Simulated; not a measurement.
# CH3O3Re: small, medium and large basis sets

Aim: see how fast density functionals converge with the basis set for CH3O3Re.

Method: one geometry, several basis sets; program: unnamed code, Gaussian basis.

The runs, in order: PBE0-D4/def2-SVP; ωB97M-V/def2-SVP; PBE0-D4/def2-QZVPP; ωB97M-V/def2-QZVPP; the functionals' def2-TZVPP values are taken from earlier runs.

### Step 1. The relaxed structure

All runs share one geometry, relaxed beforehand with PBE0-D4 in a triple-zeta def2 set. Re takes the def2 core potential; no spin-orbit term is included.

8 atoms, charge 0, spin multiplicity 1.

Atoms are counted from 1 here; the program's logs count them from 0.

Bond lengths: C1–Re2 2.074 Å, C1–H6 1.092 Å, C1–H7 1.092 Å, C1–H8 1.092 Å, Re2–O3 1.695 Å, Re2–O4 1.695 Å, Re2–O5 1.695 Å. Angles: Re2–C1–H6 109.1°, Re2–C1–H7 109.1°, Re2–C1–H8 109.1°, H6–C1–H7 109.9°, H6–C1–H8 109.9°, H7–C1–H8 109.9°, C1–Re2–O3 105.9°, C1–Re2–O4 105.9°, C1–Re2–O5 105.9°, O3–Re2–O4 112.8°, O3–Re2–O5 112.8°, O4–Re2–O5 112.8°.

### Step 2. PBE0-D4 in def2-SVP

in.yaml

```yaml
crystal:
  periodic: [false, false, false]
  atoms:
    - {symbol: C, position_ang: [-0.854917, -0.091610, 0.649838]}
    - {symbol: Re, position_ang: [0.790258, 0.084686, -0.600693]}
    - {symbol: O, position_ang: [1.995684, -0.897311, 0.075540]}
    - {symbol: O, position_ang: [0.277839, -0.459021, -2.122689]}
    - {symbol: O, position_ang: [1.203835, 1.728947, -0.596048]}
    - {symbol: H, position_ang: [-1.165746, -1.137524, 0.684431]}
    - {symbol: H, position_ang: [-0.579878, 0.247363, 1.650437]}
    - {symbol: H, position_ang: [-1.667075, 0.524460, 0.259194]}
basis:
  gaussian: {orbitals: def2-SVP}
hamiltonian: {xc: pbe0, dispersion: d4}
output: {orbitals: {seedname: orbitals}}
```

The run is started by

```bash
dft run in.yaml --threads 2 --pin off --events-out ev --progress --plain --max-ram 22528MiB --backend cpu
```

After this run come: ωB97M-V in def2-SVP; PBE0-D4 in def2-QZVPP; ωB97M-V in def2-QZVPP.

Q: Predict the results of all the runs planned. Wanted: PBE0-D4: double and triple zeta above quadruple; ωB97M-V: double and triple zeta above quadruple.

The runs gave:

```
                                       quantity           value
PBE0-D4: double and triple zeta above quadruple  10.05, 0.42 eV
ωB97M-V: double and triple zeta above quadruple  10.33, 0.40 eV
```

What this shows: PBE0-D4 gains 9.63 eV from double to triple zeta, then 0.42 eV more. Total energies overstate the basis error of differences, where much of it tends to cancel.

**Sources of the measured values.**

These values describe the free molecule in the gas phase, mostly as the ¹⁸⁷Re isotopologue.

The antisymmetric Re=O stretch (E) has its band origin at 975.9667 ± 0.0003 cm⁻¹, from a combined fit to microwave, FTIR and CO₂-laser data [1]. A jet-cooled quantum cascade laser spectrum centres the band contour at 976.0 cm⁻¹ [3]. The symmetric stretch (A₁) lies near 1004 cm⁻¹ in room-temperature vapour, a centre given for both rhenium isotopologues together [3].

The ground-state rotational constant B is 3466.9648 ± 0.0004 MHz, from microwave spectroscopy in a neon jet [1]. It falls by 3.53 MHz when the antisymmetric stretch is excited [1]. Microwave spectra cannot determine A for this C₃ᵥ molecule; the combined fit gives 3854.0 ± 1.3 MHz in one of two equivalent parameter sets, the other holding A fixed [1]. A is therefore a weaker test of a computed structure than B.

Harmonic frequencies should lie somewhat above the measured fundamentals, and the equilibrium B differs slightly from the ground-state constant through zero-point motion.

The ground-state quadrupole coupling eQq of ¹⁸⁷Re is 716.540 ± 0.002 MHz in one study [1] and 716.573 ± 0.003 MHz in another [3], a difference negligible for electronic-structure work. For ¹⁸⁵Re it is 757.182 ± 0.002 MHz [1]; the isotopic contrast reflects the nuclear moments, not the electronic field gradient. Converting a computed gradient to eQq brings in the uncertainty of the nuclear moment, which far exceeds the spectroscopic one.

With the antisymmetric stretch excited, the ¹⁸⁷Re coupling is 694.78 ± 0.04 MHz in the combined fit [1], 716 ± 3 MHz from partially resolved hyperfine structure in buffer-gas-cooled molecules [2], and 705 ± 44 MHz from CO₂-laser spectra [3]. The later studies conclude that the coupling barely changes with vibration [2][3], which makes the first value doubtful.

Sources

[1] "High resolution spectroscopy of methyltrioxorhenium: towards the observation of parity violation in chiral molecules" (2010, arXiv:1011.0518)
[2] "High-resolution mid-infrared spectroscopy of buffer-gas-cooled methyltrioxorhenium molecules" (2016, arXiv:1607.08741)
[3] "Characterising molecules for fundamental physics: an accurate spectroscopic model of methyltrioxorhenium derived from new infrared and millimetre-wave measurements" (2016, arXiv:1611.01952)
